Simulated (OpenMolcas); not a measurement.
# Re⁴⁺ among point charges: CASSCF and CASPT2 levels and susceptibility, part 2 of 2

Aim: the splitting of the states of Re⁴⁺ in the field of 6 point charges, its lowest levels with spin-orbit coupling and its magnetic susceptibility.

OpenMolcas 26.06; ANO-RCC-VDZP, DKH2, active space 3 electrons in 5 orbitals (5d), orbitals: per spin and parity. Surroundings: 6 point charges of -1.7 e arranged as an octahedron (Oh), 2.21 Å from the ion. The steps go on from the part before.

### 6 CASPT2: IPEA 0.25, imaginary shift 0.1 (closed shells correlated: 5s 5p)

a.inp

```
>>> COPY JOB001 $Project.JobIph
&CASPT2
Multistate=10 1 2 3 4 5 6 7 8 9 10
NoMult
Frozen=14 16
IPEA=0.25
Imaginary=0.1
MaxIter=60
WThr=0.0 0.3 0.05
PrWF=0.5
NoMix
>>> COPY JOB002 $Project.JobIph
&CASPT2
Multistate=40 1 2 3 4 5 6 7 8 9 10 11 12 13 14 15 16 17 18 19 20 21 22
23 24 25 26 27 28 29 30 31 32 33 34 35 36 37 38 39 40
NoMult
Frozen=14 16
IPEA=0.25
Imaginary=0.1
MaxIter=60
WThr=0.0 0.3 0.05
PrWF=0.5
NoMix
```

Command:

```
$ OMP_NUM_THREADS=1 MOLCAS_MEM=1689 MOLCAS_PROJECT=a pymolcas a.inp > a.log
```

The program printed:

```text
Orbital specifications:
      -----------------------

      Symmetry species                           1   2
                                                ag  au
      Frozen orbitals                           14  16
      Inactive orbitals                          1   3
      Active orbitals                            5   0
      Secondary orbitals                        16  13
      Deleted orbitals                           0   0
      Number of basis functions                 36  32
Type of calculation                        SS-CASPT2
      Fock operator                              state-specific
      IPEA shift                                 0.25
      Real shift                                 0.00
      Imaginary shift                            0.10
      The input orbitals will be transformed to quasi-canonical
Reference energy:      -16683.1536057030
      E2 (Non-variational):      -0.1745340986
      Shift correction:          -0.0000566318
      E2 (Variational):          -0.1745907304
      Total energy:          -16683.3281964334
      Residual norm:              0.0000008672
      Reference weight:           0.97124
      Contributions to the CASPT2 correlation energy
      Active & Virtual Only:         -0.0090746118
      One Inactive Excited:          -0.0740340112
      Two Inactive Excited:          -0.0914254757
Reference energy:      -16683.1204999881
      E2 (Non-variational):      -0.1740037413
      Shift correction:          -0.0000559332
      E2 (Variational):          -0.1740596745
      Total energy:          -16683.2945596626
      Residual norm:              0.0000000332
      Reference weight:           0.97139
      Contributions to the CASPT2 correlation energy
      Active & Virtual Only:         -0.0090428550
      One Inactive Excited:          -0.0741995431
      Two Inactive Excited:          -0.0907613433
::    CASPT2 Root  1     Total energy: -16683.32819643
::    CASPT2 Root  2     Total energy: -16683.29455966
::    CASPT2 Root  3     Total energy: -16683.29445993
::    CASPT2 Root  4     Total energy: -16683.29449376
::    CASPT2 Root  5     Total energy: -16683.27328687
::    CASPT2 Root  6     Total energy: -16683.27323407
::    CASPT2 Root  7     Total energy: -16683.27309782
::    CASPT2 Root  8     Total energy: -16683.23418388
::    CASPT2 Root  9     Total energy: -16683.23421039
::    CASPT2 Root 10     Total energy: -16683.23420048
Orbital specifications:
      -----------------------

      Symmetry species                           1   2
                                                ag  au
      Frozen orbitals                           14  16
      Inactive orbitals                          1   3
      Active orbitals                            5   0
      Secondary orbitals                        16  13
      Deleted orbitals                           0   0
      Number of basis functions                 36  32
Type of calculation                        SS-CASPT2
      Fock operator                              state-specific
      IPEA shift                                 0.25
      Real shift                                 0.00
      Imaginary shift                            0.10
      The input orbitals will be transformed to quasi-canonical
Reference energy:      -16683.0841227522
      E2 (Non-variational):      -0.1804490509
      Shift correction:          -0.0000981370
      E2 (Variational):          -0.1805471879
      Total energy:          -16683.2646699401
      Residual norm:              0.0000007339
      Reference weight:           0.96801
      Contributions to the CASPT2 correlation energy
      Active & Virtual Only:         -0.0129105922
      One Inactive Excited:          -0.0748315318
      Two Inactive Excited:          -0.0927069270
Reference energy:      -16683.0841227522
      E2 (Non-variational):      -0.1804354530
      Shift correction:          -0.0000981949
      E2 (Variational):          -0.1805336478
      Total energy:          -16683.2646564001
      Residual norm:              0.0000007378
      Reference weight:           0.96801
      Contributions to the CASPT2 correlation energy
      Active & Virtual Only:         -0.0129114194
      One Inactive Excited:          -0.0748171364
      Two Inactive Excited:          -0.0927068972
::    CASPT2 Root  1     Total energy: -16683.26466994
::    CASPT2 Root  2     Total energy: -16683.26465640
::    CASPT2 Root  3     Total energy: -16683.26147431
::    CASPT2 Root  4     Total energy: -16683.26150514
::    CASPT2 Root  5     Total energy: -16683.26142722
::    CASPT2 Root  6     Total energy: -16683.24135405
::    CASPT2 Root  7     Total energy: -16683.24353203
::    CASPT2 Root  8     Total energy: -16683.24330191
::    CASPT2 Root  9     Total energy: -16683.24332818
::    CASPT2 Root 10     Total energy: -16683.22766995
::    CASPT2 Root 11     Total energy: -16683.22779864
::    CASPT2 Root 12     Total energy: -16683.22770512
::    CASPT2 Root 13     Total energy: -16683.22813596
::    CASPT2 Root 14     Total energy: -16683.22799144
::    CASPT2 Root 15     Total energy: -16683.22711232
::    CASPT2 Root 16     Total energy: -16683.22062399
::    CASPT2 Root 17     Total energy: -16683.22041975
::    CASPT2 Root 18     Total energy: -16683.21135195
::    CASPT2 Root 19     Total energy: -16683.21131309
::    CASPT2 Root 20     Total energy: -16683.21128683
::    CASPT2 Root 21     Total energy: -16683.18999879
::    CASPT2 Root 22     Total energy: -16683.19024984
::    CASPT2 Root 23     Total energy: -16683.19025300
::    CASPT2 Root 24     Total energy: -16683.19238534
::    CASPT2 Root 25     Total energy: -16683.19221773
::    CASPT2 Root 26     Total energy: -16683.19090758
::    CASPT2 Root 27     Total energy: -16683.16683478
::    CASPT2 Root 28     Total energy: -16683.16711434
::    CASPT2 Root 29     Total energy: -16683.17422487
::    CASPT2 Root 30     Total energy: -16683.17076281
```

This run: 4.9 s of run time, 1 thread, shared host.

SS-CASPT2: lowest energy less the reference's lowest, -0.1746 hartree; reference weights 0.963 to 0.971.

Spin-free states, with their symmetry labels:

```
state  degeneracy  E (cm-1)  free-ion L (%)
  4A2           1         0         F (100)
  4T2           3      7395         F (100)
  4T1           3     12069          F (90)
   2E           2     13944          G (69)
  2T1           3     14645          G (53)
  2T2           3     18613          G (40)
  2A1           1     19060         G (100)
  4T1           3     20630          P (90)
  2T1           3     22046          H (51)
  2T2           3     22051          H (54)
   2E           2     23632          H (51)
  2T1           3     25652          P (48)
  2T2           3     29927          D (61)
  2T1           3     30294          H (76)
  2A2           1     33793         F (100)
  2T2           3     34538          F (90)
   2E           2     35384          D (42)
  2T1           3     38106          F (89)
   2E           2     51734          D (96)
  2T2           3     54478          D (93)
```

With spin-orbit coupling:

```json
{"E (cm-1)": "0", "Degeneracy": "4", "Label": "Γ8", "2S+1": "4", "g": ""}
{"E (cm-1)": "7010", "Degeneracy": "4", "Label": "Γ8", "2S+1": "4", "g": ""}
{"E (cm-1)": "9150", "Degeneracy": "2", "Label": "Γ7", "2S+1": "4", "g": "0.01 0.01 0.01"}
{"E (cm-1)": "11710", "Degeneracy": "4", "Label": "Γ8", "2S+1": "4", "g": ""}
{"E (cm-1)": "11770", "Degeneracy": "2", "Label": "Γ6", "2S+1": "4", "g": "2.73 2.73 2.73"}
{"E (cm-1)": "13120", "Degeneracy": "4", "Label": "Γ8", "2S+1": "2", "g": ""}
{"E (cm-1)": "14210", "Degeneracy": "2", "Label": "Γ7", "2S+1": "4", "g": "1.88 1.88 1.88"}
{"E (cm-1)": "14910", "Degeneracy": "4", "Label": "Γ8", "2S+1": "2", "g": ""}
{"E (cm-1)": "17110", "Degeneracy": "2", "Label": "Γ6", "2S+1": "4", "g": "2.55 2.55 2.55"}
{"E (cm-1)": "17670", "Degeneracy": "2", "Label": "Γ6", "2S+1": "2", "g": "2.45 2.45 2.45"}
{"E (cm-1)": "18620", "Degeneracy": "4", "Label": "Γ8", "2S+1": "2", "g": ""}
{"E (cm-1)": "21680", "Degeneracy": "4", "Label": "Γ8", "2S+1": "4", "g": ""}
{"E (cm-1)": "22590", "Degeneracy": "2", "Label": "Γ6", "2S+1": "2", "g": "0.50 0.50 0.50"}
{"E (cm-1)": "23020", "Degeneracy": "4", "Label": "Γ8", "2S+1": "4", "g": ""}
{"E (cm-1)": "24610", "Degeneracy": "2", "Label": "Γ7", "2S+1": "2", "g": "1.80 1.80 1.80"}
{"E (cm-1)": "25200", "Degeneracy": "4", "Label": "Γ8", "2S+1": "2", "g": ""}
{"E (cm-1)": "25920", "Degeneracy": "2", "Label": "Γ7", "2S+1": "4", "g": "2.18 2.18 2.18"}
{"E (cm-1)": "26350", "Degeneracy": "2", "Label": "Γ6", "2S+1": "2", "g": "2.95 2.95 2.95"}
{"E (cm-1)": "26440", "Degeneracy": "4", "Label": "Γ8", "2S+1": "4", "g": ""}
{"E (cm-1)": "29010", "Degeneracy": "4", "Label": "Γ8", "2S+1": "2", "g": ""}
{"E (cm-1)": "29170", "Degeneracy": "2", "Label": "Γ6", "2S+1": "2", "g": "1.67 1.67 1.67"}
{"E (cm-1)": "29920", "Degeneracy": "2", "Label": "Γ7", "2S+1": "2", "g": "3.26 3.26 3.26"}
{"E (cm-1)": "31640", "Degeneracy": "4", "Label": "Γ8", "2S+1": "2", "g": ""}
{"E (cm-1)": "32300", "Degeneracy": "4", "Label": "Γ8", "2S+1": "2", "g": ""}
```

Powder χT (cm³ K/mol): 0.18 at 2 K, 0.18 at 5 K, 0.18 at 10 K, 0.18 at 20 K, 0.18 at 50 K, 0.19 at 100 K, 0.20 at 150 K, 0.20 at 200 K, 0.21 at 250 K, 0.22 at 300 K.

### 7 The methods side by side

A. CASSCF
B. SS-CASPT2, IPEA 0.25, imaginary shift 0.1 (closed shells correlated: 5s 5p)

```
method  ground state  first state of that spin (cm-1)  first gap with spin-orbit (cm-1)  χT at 300 K
     A           4A2                         4T2 7266                            7040.6         0.23
     B           4A2                         4T2 7395                            7009.6         0.22
```

### 8 What came out

This closing draws on all 2 parts.

```
                                            quantity                                                                        value
                                              method  SS-CASPT2, IPEA 0.25, imaginary shift 0.1 (closed shells correlated: 5s 5p)
                              spin-free ground state                                              4A2, 1-fold in its orbital part
first state of the same spin within the active space                                                             4T2 at 7390 cm⁻¹
                                        lowest level                                                                    4-fold Γ8
                                          next level                                                                  7009.6 cm⁻¹
                                         χT at 300 K                                                               0.22 cm³ K/mol
                           effective moment at 300 K                                                                      1.32 μB
```

Cost by method:

```
                                              method  time of its own steps  time with the reference
                                           A. CASSCF                  9.9 s                    9.9 s
B. SS-CASPT2, IPEA 0.25, imaginary shift 0.1, +5s 5p                  4.9 s                     15 s
```

Times are of one thread on a shared host.

In words: The spin-free ground state (4A2) comes to 100 % from free-ion F terms and keeps the highest spin of the shell. χT at 300 K is 0.22, against 1.88 cm³ K/mol for the spin alone, so spin-orbit coupling lowers it. CASPT2 does not keep the components of a term degenerate, and the means are used. The field of point charges can differ much from that of real complexes. This is an electrostatic model: the charges have no orbitals.

Of two timed runs behind this, the shorter needed 5.5 s of wall time and the longer 9.9 s, on one thread of Arm Neoverse V1 (where recorded). Some machines were shared with other jobs, which can slow a run.
